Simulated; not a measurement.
# MnAs: one candidate structure

Where does MnAs go from the start given, structure listed in a database for this formula (P6_3/mmc, No. 194)?

Program: an electronic-structure code. Level of theory: DFT PBE, scalar-relativistic, plane waves, PAW. These are calculated values, not measurements.

2 further runs of the same task are left out: 2 that didn't finish.

### Step 1. Starting point

Symmetry: P6_3/mmc, No. 194, hexagonal system. The conventional cell has a = 3.747 Å, b = 3.747 Å, c = 5.716 Å, α = 90.00°, β = 90.00°, γ = 120.00°. Mn (site symmetry -3m) has 6 As at 2.59 Å and 2 Mn at 2.86 Å as nearest neighbours. Around As (site symmetry -6m2) lie 6 Mn at 2.59 Å.

Coordinates:

```xyz
4
Lattice="3.7475 0.0000 0.0000 -1.8737 3.2454 0.0000 0.0000 0.0000 5.7162" Properties=species:S:1:pos:R:3 pbc="T T T"
Mn    0.0000    0.0000    0.0000
Mn    0.0000    0.0000    2.8581
As    1.8737    1.0818    4.2872
As    0.0000    2.1636    1.4291
```

### Step 2. Quick check of gap, pressure and forces

input.yaml reads:

```yaml
crystal:
  lattice:
    - [3.747483974, 0.0, 0.0]
    - [-1.873741987, 3.2454163217, 0.0]
    - [0.0, 0.0, 5.7162292751]
  atoms:
    - { symbol: Mn, position: [0.0, 0.0, 0.0], spin: 4.0 }
    - { symbol: Mn, position: [0.0, 0.0, 0.5], spin: 4.0 }
    - { symbol: As, position: [0.66666667, 0.33333333, 0.75] }
    - { symbol: As, position: [0.33333333, 0.66666667, 0.25] }
basis:
  ecutwfc: 420
kpoints:
  mp_grid: { grid: [6, 6, 4] }
hamiltonian:
  xc: pbe
scf:
  occupations: { method: gaussian, width: 0.1 }
  lower_state_search: "off"
output:
  forces: true
  stress: true
  eigenvalues: true
  populations: true
magnetization:
  spin_polarized: true
```

On the command line:

```console
$ dft run input.yaml --threads 1 --pin off --max-ram 2560MiB --backend cpu --events-out ev --progress --plain --runs-dir out
```

The log of the run, shortened:

```text
[...]
SCF converged after 11 iterations
an eigenvalue changed by more than its tolerance at an iteration that met the thresholds in force, so the SCF went on 1 time: the last check found none over its tolerance
Magnetization: 6.4417 μB (33.2209 up, 26.7791 down)
Absolute magnetization: 7.2362 μB (∫|ρ↑−ρ↓|, with the PAW one-centre terms)
Spin contamination: 0.2722 ħ² per cell (⟨S²⟩ above its minimum at these occupations)
Per-site moments (μB) at R_I (Å): [(3.246500593944352, 1.0695940356047247), (3.246500593944353, 1.0695940356047249), (-0.13240290672532215, 1.0695940356047247), (-0.1324029067253227, 1.0695940356047249)]
Free energy (F): -17510.763474 eV
[...]
E sigma→0 (E₀):  -17510.757624 eV
Entropy (-TS):   -0.011700 eV (-2.925 meV/atom)
Fermi energy:    12.890494 eV
[...]
--- Forces (eV/Å), atoms counted from 1 ---
  atom   1  Mn    -0.00000000     0.00000000     0.00000000
  atom   2  Mn    -0.00000000     0.00000000     0.00000000
  atom   3  As    -0.00000000     0.00000000     0.00000000
  atom   4  As    -0.00000000    -0.00000000     0.00000000
[...]
--- Stress (GPa, compression-positive) ---
       -4.033296      -0.000000       0.000000
        0.000000      -4.033296       0.000000
        0.000000       0.000000      -6.330920
  P = ⅓ Tr σ = -4.7992 GPa (-47.992 kbar)
--- Band table (eV; the first three rows and the last of 42) ---
[...]
--- Löwdin populations: 4 sites ---
  site symbol       q [e]    m [muB]
     0     Mn     14.2707     3.4433
     1     Mn     14.2707     3.4433
     2     As     15.5822    -0.2289
     3     As     15.5822    -0.2289
  spilling = 0.004902 (of n_electrons = 60.000000)
```

Run time: 11 s. Hardware: 1 thread of Arm Neoverse V2, shared host; peak memory 0.4 GiB.

Site by site:

```
atom  moment in the atom's sphere (μB)  Löwdin electrons
 Mn1                              3.25             14.27
 Mn2                              3.25             14.27
 As3                             -0.13             15.58
 As4                             -0.13             15.58
```

The Löwdin counts miss 0.29 of the 60 electrons, which the atomic orbitals do not span, so they are no charges.

The probe gives pressure -4.8 GPa, largest force 0.00 eV/Å, gap on this mesh none (metal). With stress or forces this large, a rough relaxation on a coarse mesh goes ahead of the careful one.

### Step 3. A loose first relaxation

input.yaml reads:

```yaml
crystal:
  lattice:
    - [3.747483974, 0.0, 0.0]
    - [-1.873741987, 3.2454163217, 0.0]
    - [0.0, 0.0, 5.7162292751]
  atoms:
    - { symbol: Mn, position: [0.0, 0.0, 0.0], spin: 3.57 }
    - { symbol: Mn, position: [0.0, 0.0, 0.5], spin: 3.57 }
    - { symbol: As, position: [0.66666667, 0.33333333, 0.75], spin: -0.15 }
    - { symbol: As, position: [0.33333333, 0.66666667, 0.25], spin: -0.15 }
basis:
  ecutwfc: 420
kpoints:
  mp_grid: { grid: [6, 6, 4] }
hamiltonian:
  xc: pbe
scf:
  occupations: { method: gaussian, width: 0.1 }
  lower_state_search: "off"
output:
  forces: true
  stress: true
  eigenvalues: true
  populations: true
magnetization:
  spin_polarized: true
relax:
  adjacent_minimum: "off"
  f_tol: 0.04
  max_steps: 70
  cell: { stress_tol: 0.4 }
```

On the command line:

```console
$ dft run input.yaml --threads 1 --pin off --max-ram 2560MiB --backend cpu --events-out ev --progress --plain --runs-dir out
```

The log of the run:

```text
Warning: RAYON_NUM_THREADS=1 ignored (pool sized by the plan → 1); use --threads N
Engine: dft, aarch64-unknown-linux-gnu
Pseudopotentials: kind: paw
Pseudopotential: Mn, paw, valence charge 15, recommended cutoff 420 eV (normal), Mn.paw
Pseudopotential: As, paw, valence charge 15, recommended cutoff 420 eV (normal), As.paw
Functional definition: PBE
  parameter kappa = 0.804
  parameter beta = 0.06672455060314922
  exchange = pbe_x(kappa = kappa, mu = beta*pi^2/3)
  correlation = pbe_c(beta = beta)
Crystal: 4 atoms, lattice volume = 69.522 Å³
Basis set: ecut = 420 eV, 1387 PW (Γ), exchange–correlation on 54×54×80 points (8 copies of the dense FFT grid, shifted against one another)
Bands: 41, of which v1, the nominal top of the filled ones, is band 30 counted from 1 (29 counted from 0)
Symmetry: 24 space group operations
Space group: P63/mmc (ITA 194), of the structure as read, at distance tolerance 4.1e-5 Å
Magnetic group: BNS 194.263 (UNI 1493), of the structure as read, at distance tolerance 4.1e-5 Å
k-points: 21 of 144
Non-local potential: Mn, projectors of the file, l = 0: 3, l = 1: 2, l = 2: 3, l = 3: 1
Non-local potential: As, projectors of the file, l = 0: 2, l = 1: 2, l = 2: 3, l = 3: 1
PAW form: soft (Blöchl's): semilocal exchange-correlation on the pseudo side does not see the compensation charge
PAW one-centre angular grid: Mn, 590 points (default); XC on 64 Gauss nodes
PAW one-centre angular grid: As, 590 points (default); XC on 64 Gauss nodes
Initial density: superposition of atomic densities (chi_scale 0.1, normalization cell)
Starting moments: Σ|m| = 7.44 μB on 4 of 4 sites
Initial wavefunctions: pseudopotential atomic-orbital guess
Functional: x = pbe(κ = 0.804, μ = 0.2195149727645171), c = pbe(β = 0.06672455060314922)
SCF iter   1: F=—  HF=-17510.484980 eV  |F-HF|=—  |Δ(HF+E_count)|=         —  Δρ=3.89e-2 (↑2.35e-2 ↓3.89e-2)  dr2=2.14e0  dr2_m=2.44e-1  M=6.235 μB ∫|m|=6.821 μB  β_m=1.00  ethr=3.10e-3  ⟨swp⟩=5.3  Hψ=5659  notcnv=0  defer=1
preconditioner: auto → Kerker (q_TF=auto, 2.662 Å⁻¹)  [metal: Δε(μ)=0.074 eV  Ē_g=8.194 eV  σ=0.100 eV  W_gap=0.39  n_scr=22 (ndim 8)  ℏωp=21.8 eV  f_vac=0.000  D(μ)=2.16/eV (n_scr^D=22)]
spin=Collinear: Kerker preconditioning applied to the charge; magnetization (m = ρ↑ − ρ↓) channel mixes plain (no charge-response kernel on spin).
SCF iter   2: F=—  HF=-17510.796632 eV  |F-HF|=—  |Δ(HF+E_count)|=   3.12e-1  Δρ=1.21e-2 (↑1.21e-2 ↓1.12e-2)  dr2=3.11e-1  dr2_m=2.14e-2  M=6.308 μB ∫|m|=7.068 μB  β_m=1.00  ethr=3.10e-3  ⟨swp⟩=2.0  Hψ=2474  notcnv=0  defer=153
SCF iter   3: F=—  HF=-17510.758157 eV  |F-HF|=—  |Δ(HF+E_count)|=   3.85e-2  Δρ=8.03e-3 (↑8.03e-3 ↓7.30e-3)  dr2=1.85e-1  dr2_m=2.38e-3  M=6.356 μB ∫|m|=7.157 μB  β_m=1.00  ethr=5.19e-4  ⟨swp⟩=1.9  Hψ=1822  notcnv=0  defer=153
SCF iter   4: F=—  HF=-17510.735852 eV  |F-HF|=—  |Δ(HF+E_count)|=   2.23e-2  Δρ=4.12e-3 (↑3.76e-3 ↓4.12e-3)  dr2=1.44e-2  dr2_m=4.47e-3  M=6.443 μB ∫|m|=7.247 μB  β_m=1.00  ethr=3.08e-4  ⟨swp⟩=2.0  Hψ=2600  notcnv=0  defer=153
SCF iter   5: F=—  HF=-17510.740689 eV  |F-HF|=—  |Δ(HF+E_count)|=   4.84e-3  Δρ=2.07e-3 (↑2.04e-3 ↓2.07e-3)  dr2=1.11e-2  dr2_m=5.15e-5  M=6.459 μB ∫|m|=7.263 μB  β_m=1.00  ethr=2.39e-5  ⟨swp⟩=2.1  Hψ=2273  notcnv=0  defer=153
SCF iter   6: F=—  HF=-17510.751865 eV  |F-HF|=—  |Δ(HF+E_count)|=   1.12e-2  Δρ=1.05e-3 (↑8.04e-4 ↓1.05e-3)  dr2=1.02e-3  dr2_m=9.11e-5  M=6.444 μB ∫|m|=7.254 μB  β_m=0.30  ethr=1.85e-5  ⟨swp⟩=2.0  Hψ=2033  notcnv=0  defer=153
Mixer restart at iter 6: flushing history
spin-set hold released at iteration 6 (site moments contracting): the magnetisation degrees of freedom join the quasi-Newton model from the next iteration; the mixer history was flushed
SCF iter   7: F=—  HF=-17510.757584 eV  |F-HF|=—  |Δ(HF+E_count)|=   5.72e-3  Δρ=7.93e-4 (↑5.79e-4 ↓7.93e-4)  dr2=6.12e-4  dr2_m=7.35e-5  M=6.444 μB ∫|m|=7.251 μB  β_m=0.65  ethr=1.70e-6  ⟨swp⟩=1.5  Hψ=1727  notcnv=0  defer=153
SCF iter   8: F=—  HF=-17510.763436 eV  |F-HF|=—  |Δ(HF+E_count)|=   5.85e-3  Δρ=2.41e-4 (↑1.81e-4 ↓2.41e-4)  dr2=7.08e-5  dr2_m=1.90e-5  M=6.444 μB ∫|m|=7.243 μB  β_m=0.82  ethr=1.02e-6  ⟨swp⟩=2.0  Hψ=2829  notcnv=0  defer=153
SCF iter   9: F=—  HF=-17510.763469 eV  |F-HF|=—  |Δ(HF+E_count)|=   3.30e-5  Δρ=2.30e-4 (↑2.30e-4 ↓8.36e-5)  dr2=5.68e-5  dr2_m=4.85e-6  M=6.444 μB ∫|m|=7.241 μB  β_m=0.90  ethr=1.18e-7  ⟨swp⟩=2.0  Hψ=2553  notcnv=0  defer=151
SCF iter  10: F=—  HF=-17510.763479 eV  |F-HF|=—  |Δ(HF+E_count)|=   1.02e-5  Δρ=1.67e-4 (↑1.33e-4 ↓1.67e-4)  dr2=6.38e-5  dr2_m=4.10e-7  M=6.442 μB ∫|m|=7.239 μB  β_m=0.74  ethr=9.47e-8  ⟨swp⟩=2.0  Hψ=2757  notcnv=0  defer=151
SCF iter  11: F=—  HF=-17510.763473 eV  |F-HF|=—  |Δ(HF+E_count)|=   5.94e-6  Δρ=2.82e-5 (↑2.82e-5 ↓2.31e-5)  dr2=1.68e-6  dr2_m=1.48e-7  M=6.442 μB ∫|m|=7.238 μB  β_m=0.70  ethr=9.47e-8  ⟨swp⟩=1.9  Hψ=1898  notcnv=0  defer=151
SCF iter  12: F=—  HF=-17510.763474 eV  |F-HF|=—  |Δ(HF+E_count)|=   2.04e-7  Δρ=1.36e-5 (↑1.36e-5 ↓1.13e-5)  dr2=4.70e-7  dr2_m=2.74e-8  M=6.442 μB ∫|m|=7.238 μB  β_m=0.84  ethr=2.79e-9  ⟨swp⟩=2.0  Hψ=2455  notcnv=0  defer=151
SCF iter  13: F=—  HF=-17510.763474 eV  |F-HF|=—  |Δ(HF+E_count)|=   1.23e-7  Δρ=1.09e-5 (↑1.09e-5 ↓3.85e-6)  dr2=1.52e-7  dr2_m=1.05e-8  M=6.442 μB ∫|m|=7.238 μB  β_m=0.90  ethr=7.84e-10  ⟨swp⟩=2.5  Hψ=2532  notcnv=0  defer=151
SCF iter  14: F=-17510.763474 eV  HF=-17510.763474 eV  |F-HF|=1.13e-8  |Δ(HF+E_count)|=   9.66e-9  Δρ=3.59e-6 (↑1.58e-6 ↓3.59e-6)  dr2=1.65e-8  dr2_m=9.24e-10  M=6.442 μB ∫|m|=7.238 μB  ethr=1.67e-10  ⟨swp⟩=8.4  Hψ=6638  notcnv=0
SCF 1 converged in 14 iterations: F = -17510.763474 eV  dr2 = 1.65e-8
relax step   1: F+E_penalty+E_count = -17510.76347367 eV  Δ(F+E_penalty+E_count) = +0.000e0 eV  max|allowed force component| = 2.313e-18 eV/Å  Δτ_max = 0.0000 Å  P = -4.799 GPa  Ω = 69.522 Å³  (14 SCF iters, dr2 threshold 1.00e-7 eV, accepted)
[... 17 lines left out ...]
relax step   2: F+E_penalty+E_count = -17510.84278984 eV  Δ(F+E_penalty+E_count) = -7.932e-2 eV  max|allowed force component| = 1.388e-17 eV/Å  Δτ_max = 0.0000 Å  P = -1.673 GPa  Ω = 66.067 Å³  energy of the carried Pulay correction = +8.889e-4 eV  (8 SCF iters, dr2 threshold 4.00e-7 eV, accepted)
[... 13 lines left out ...]
relax step   3: F+E_penalty+E_count = -17510.85506743 eV  Δ(F+E_penalty+E_count) = -1.228e-2 eV  max|allowed force component| = 3.180e-18 eV/Å  Δτ_max = 0.0000 Å  P = -0.019 GPa  Ω = 64.226 Å³  energy of the carried Pulay correction = +1.383e-3 eV  (7 SCF iters, dr2 threshold 4.00e-7 eV, accepted)
[... 13 lines left out ...]
relax step   4: F+E_penalty+E_count = -17510.85367760 eV  Δ(F+E_penalty+E_count) = +1.390e-3 eV  max|allowed force component| = 3.180e-18 eV/Å  Δτ_max = 0.0000 Å  P = -0.018 GPa  Ω = 64.226 Å³  stress off target by 2.15e-1 GPa  SCF on the basis re-selected at this cell (its energy is not comparable with the rows above)  (7 SCF iters)
basis re-selected at this cell: Δ(F+E_penalty+E_count) = +1.390e-3 eV, ΔP = +0.001 GPa vs the last step (what re-selecting the basis moved, of the pressure what is left beyond the Pulay correction that the steps carried, after the strain that the cell walked since its last selection, with what the two solves' SCF thresholds leave and, on support functions, any second-order correction that the steps lacked; it is no measure of the basis error at this ecutwfc). The dense FFT grid was sized anew with the basis: this SCF ran on 25×25×40 points, the steps before it on 27×27×40, so part of this shift can come from that change (see relax.cell in the input reference). This SCF's stress stands 2.15e-1 GPa from its target on what of the cell is left free (relax.cell.stress_tol is 4.00e-1 GPa) and its largest allowed force component is 3.18e-18 eV/Å (relax.f_tol is 4.00e-2 eV/Å): within both
SCF converged after 7 iterations
Magnetization: 5.8889 μB (32.9444 up, 27.0556 down)
Absolute magnetization: 6.5391 μB (∫|ρ↑−ρ↓|, with the PAW one-centre terms)
Spin contamination: 0.2021 ħ² per cell (⟨S²⟩ above its minimum at these occupations)
Per-site moments (μB) at R_I (Å): [(2.9319292616990675, 1.0423253806736608), (2.931929261699065, 1.042325380673661), (-0.1039954729441165, 1.0423253806736608), (-0.10399547294411662, 1.042325380673661)]
Free energy (F): -17510.853678 eV
Harris-Foulkes:  -17510.853678 eV  (|F-HF|=7.28e-11)
Internal energy: -17510.837481 eV  (E = F + TS)
E sigma→0 (E₀):  -17510.845579 eV
Entropy (-TS):   -0.016197 eV (-4.049 meV/atom)
Fermi energy:    14.197749 eV
--- Per-component energies (eV) ---
  E_band       = -862.819245
  E_kinetic    = 817.253648
  E_local      = -6932.437401  (includes V_loc(G=0)·N_el)
  E_nonlocal   = -849.265261
  E_hartree    = 3347.788487
  E_xc         = -385.878761
  E_vxc        = -449.843115  (∫ρ·V_xc dr)
  E_paw        = -6277.332072  (= ΣΔE_a)
  E_vpaw       = -144.104490  (= ΣTr[D̂ρ^β])
  E_aug_tail   = -0.000001  (compensation charges beyond the density's cutoff)
  E_ewald      = -7230.966119
  E_smearing   = -0.016197  (= −TS)
  E_closure    = -0.000000  (closes the sum)
  Σ components = -17510.853678   (vs F -17510.853678, Δ=0.00e0)
--- Forces (eV/Å), atoms counted from 1 ---
  atom   1  Mn     0.00000000     0.00000000    -0.00000000
  atom   2  Mn     0.00000000    -0.00000000     0.00000000
  atom   3  As    -0.00000000     0.00000000     0.00000000
  atom   4  As    -0.00000000     0.00000000     0.00000000
  max |Σ_I F_I| component: 1.04e-17 eV/Å
--- Stress (GPa, compression-positive) ---
       -0.133626       0.000000       0.000000
        0.000000      -0.133626       0.000000
        0.000000       0.000000       0.214603
  P = ⅓ Tr σ = -0.0175 GPa (-0.175 kbar)
--- Band table (eV; the first three rows and the last of 42) ---
  k-point 0 ↑: bands = ["-66.7315", "-66.7178", "-35.5788", "-35.5788", "-35.5646", "-35.5646", "-35.3820", "-35.2404", "-21.5651", "-21.5651", "-21.5568", "-21.5568", "-21.5524", "-21.5514", "-21.5459", "-21.5459", "-21.5442", "-21.5442", "0.6678", "3.5399", "7.5217", "9.8573", "9.8573", "10.7041", "11.2574", "11.2574", "11.5533", "11.5533", "12.5779", "12.5779", "14.1153", "14.7557", "14.7557", "15.9993", "17.3188", "17.3188", "18.0137", "19.9100", "21.0750", "21.0750", "24.4383"]
[... 3 lines left out ...]
--- Relaxed structure (3 steps of the walk, 3 accepted, 1 SCFs on fresh bases) ---
  F+E_penalty+E_count = -17510.85367760 eV   max|allowed force component| = 3.180e-18 eV/Å   (the final SCF, on the basis selected at the relaxed cell)
  cell:  # Å, volume = 64.2258 Å³
    - [3.671276545033457, 0.0, 0.0]
    - [-1.8356382725167284, 3.179418752316938, 0.0]
    - [0.0, 0.0, 5.502306094659376]
  atoms:
    - { symbol: Mn, position: [2.2096725197601704e-35, -4.5743622747523005e-35, 0.0] }
    - { symbol: Mn, position: [6.165877730356755e-35, 3.3380481464408674e-35, 0.5] }
    - { symbol: As, position: [0.6666666666666666, 0.33333333333333337, 0.7500000000000001] }
    - { symbol: As, position: [0.33333333333333337, 0.6666666666666667, 0.25] }
--- Löwdin populations: 4 sites ---
  site symbol       q [e]    m [muB]
     0     Mn     14.3510     3.1222
     1     Mn     14.3510     3.1222
     2     As     15.4945    -0.1822
     3     As     15.4945    -0.1822
  spilling = 0.005151 (of n_electrons = 60.000000)
```

Wall time 31 s (1 thread of Arm Neoverse V2, shared host); peak memory 0.41 GiB.

Step by step:

| step | E - E(step 1) (eV/cell) | largest force component (eV/Å) | pressure (GPa) | volume (Å³) |
| --- | --- | --- | --- | --- |
| 1 | 0.0000 | 0.0000 | -4.80 | 69.52 |
| 2 | -0.0793 | 0.0000 | -1.67 | 66.07 |
| 3 | -0.0916 | 0.0000 | -0.02 | 64.23 |
| 4 | -0.0902 | 0.0000 | -0.02 | 64.23 |

Step 1 is the start. Step 4 repeats the geometry before it on a plane-wave basis chosen anew for that cell, so its energy need not be comparable with the rows above.

|  | before | after | change |
| --- | --- | --- | --- |
| a (Å) | 3.747 | 3.671 | -2.0 % |
| b (Å) | 3.747 | 3.671 | -2.0 % |
| c (Å) | 5.716 | 5.502 | -3.7 % |
| volume (Å³/atom) | 17.38 | 16.06 | -7.6 % |
| shortest distance (Å) | 2.593 | 2.527 | -2.5 % |
| space group (0.01 Å) | P6_3/mmc | P6_3/mmc | same |

The run keeps the 24 symmetry operations of the start, so it could not have lowered the symmetry.

Per atom:

```
atom  moment in the atom's sphere (μB)  Löwdin electrons
 Mn1                              2.93             14.35
 Mn2                              2.93             14.35
 As3                             -0.10             15.49
 As4                             -0.10             15.49
```

The Löwdin counts miss 0.31 of the 60 electrons, which the atomic orbitals do not span, so they are no charges.

### Step 4. Relaxing cell and atoms

input.yaml reads:

```yaml
crystal:
  lattice:
    - [3.671276545, 0.0, 0.0]
    - [-1.8356382725, 3.1794187523, 0.0]
    - [0.0, 0.0, 5.5023060947]
  atoms:
    - { symbol: Mn, position: [0.0, 0.0, 0.0], spin: 3.23 }
    - { symbol: Mn, position: [0.0, 0.0, 0.5], spin: 3.23 }
    - { symbol: As, position: [0.6666666667, 0.3333333333, 0.75] }
    - { symbol: As, position: [0.3333333333, 0.6666666667, 0.25] }
basis:
  ecutwfc: 420
kpoints:
  mp_grid: { grid: [12, 12, 8] }
hamiltonian:
  xc: pbe
scf:
  occupations: { method: gaussian, width: 0.1 }
output:
  forces: true
  stress: true
  eigenvalues: true
  populations: true
magnetization:
  spin_polarized: true
relax:
  adjacent_minimum: "off"
  f_tol: 0.01
  max_steps: 80
  cell: { stress_tol: 0.05 }
```

On the command line:

```console
$ dft run input.yaml --threads 1 --pin off --max-ram 2560MiB --backend cpu --events-out ev --progress --plain --runs-dir out
```

The log of the run, shortened:

```text
Warning: RAYON_NUM_THREADS=1 ignored (pool sized by the plan → 1); use --threads N
[...]
Pseudopotentials: kind: paw
Pseudopotential: Mn, paw, valence charge 15, recommended cutoff 420 eV (normal), Mn.paw
Pseudopotential: As, paw, valence charge 15, recommended cutoff 420 eV (normal), As.paw
Functional definition: PBE
[...]
Crystal: 4 atoms, lattice volume = 64.226 Å³
Basis set: ecut = 420 eV, 1231 PW (Γ), exchange–correlation on 50×50×80 points (8 copies of the dense FFT grid, shifted against one another)
Bands: 40, of which v1, the nominal top of the filled ones, is band 30 counted from 1 (29 counted from 0)
Symmetry: 24 space group operations
Space group: P63/mmc (ITA 194), of the structure as read, at distance tolerance 4.0e-5 Å
Magnetic group: BNS 194.263 (UNI 1493), of the structure as read, at distance tolerance 4.0e-5 Å
k-points: 95 of 1152
[...]
Starting moments: Σ|m| = 6.46 μB on 2 of 4 sites
[...]
--- Band table (eV; the first three rows and the last of 190) ---
[...]
--- Relaxed structure (3 steps of the walk, 3 accepted, 1 SCFs on fresh bases) ---
  F+E_penalty+E_count = -17510.85002041 eV   max|allowed force component| = 8.674e-19 eV/Å   (the final SCF, on the basis selected at the relaxed cell)
  cell:  # Å, volume = 63.6712 Å³
    - [3.655361859707651, 0.0, 0.0]
    - [-1.8276809298538255, 3.165636230531555, 0.0]
    - [0.0, 0.0, 5.502393421786325]
  atoms:
    - { symbol: Mn, position: [-3.3632494493303936e-36, -1.2619772239538392e-36, 0.0] }
    - { symbol: Mn, position: [-1.0083678904351648e-36, 1.2619772239538408e-36, 0.4999999999999999] }
    - { symbol: As, position: [0.6666666666666667, 0.33333333333333326, 0.7499999999999998] }
    - { symbol: As, position: [0.33333333333333326, 0.6666666666666666, 0.24999999999999994] }
--- Löwdin populations: 4 sites ---
  site symbol       q [e]    m [muB]
     0     Mn     14.3712     3.0364
     1     Mn     14.3712     3.0364
     2     As     15.4731    -0.1949
     3     As     15.4731    -0.1949
  spilling = 0.005190 (of n_electrons = 60.000000)
```

Wall time 2.1 min (1 thread of Arm Neoverse V2, shared host); peak memory 0.62 GiB.

The steps of the relaxation:

```
step  energy from step 1 (eV/cell)  largest force component (eV/Å)  pressure (GPa)  volume (Å³)
   1                        0.0000                          0.0000           -0.55        64.23
   2                       -0.0009                          0.0000           -0.28        63.95
   3                       -0.0012                          0.0000            0.00        63.67
   4                       -0.0011                          0.0000            0.00        63.67
```

Step 1 is the start. Step 4 repeats the geometry before it on a plane-wave basis chosen anew for that cell, so its energy need not be comparable with the rows above.

|  | before | after | change |
| --- | --- | --- | --- |
| a (Å) | 3.671 | 3.655 | -0.4 % |
| b (Å) | 3.671 | 3.655 | -0.4 % |
| c (Å) | 5.502 | 5.502 | 0.0 % |
| volume (Å³/atom) | 16.06 | 15.92 | -0.9 % |
| shortest distance (Å) | 2.527 | 2.519 | -0.3 % |
| space group (0.01 Å) | P6_3/mmc | P6_3/mmc | same |

Forces and stress were held to the start's 24 operations: a distortion of lower symmetry was not tested.

Site by site:

```
atom  moment in the atom's sphere (μB)  Löwdin electrons
 Mn1                              2.85             14.37
 Mn2                              2.85             14.37
 As3                             -0.11             15.47
 As4                             -0.11             15.47
```

The Löwdin counts miss 0.31 of the 60 electrons, which the atomic orbitals do not span, so they are no charges.

(Continued in part 2 of 2.)
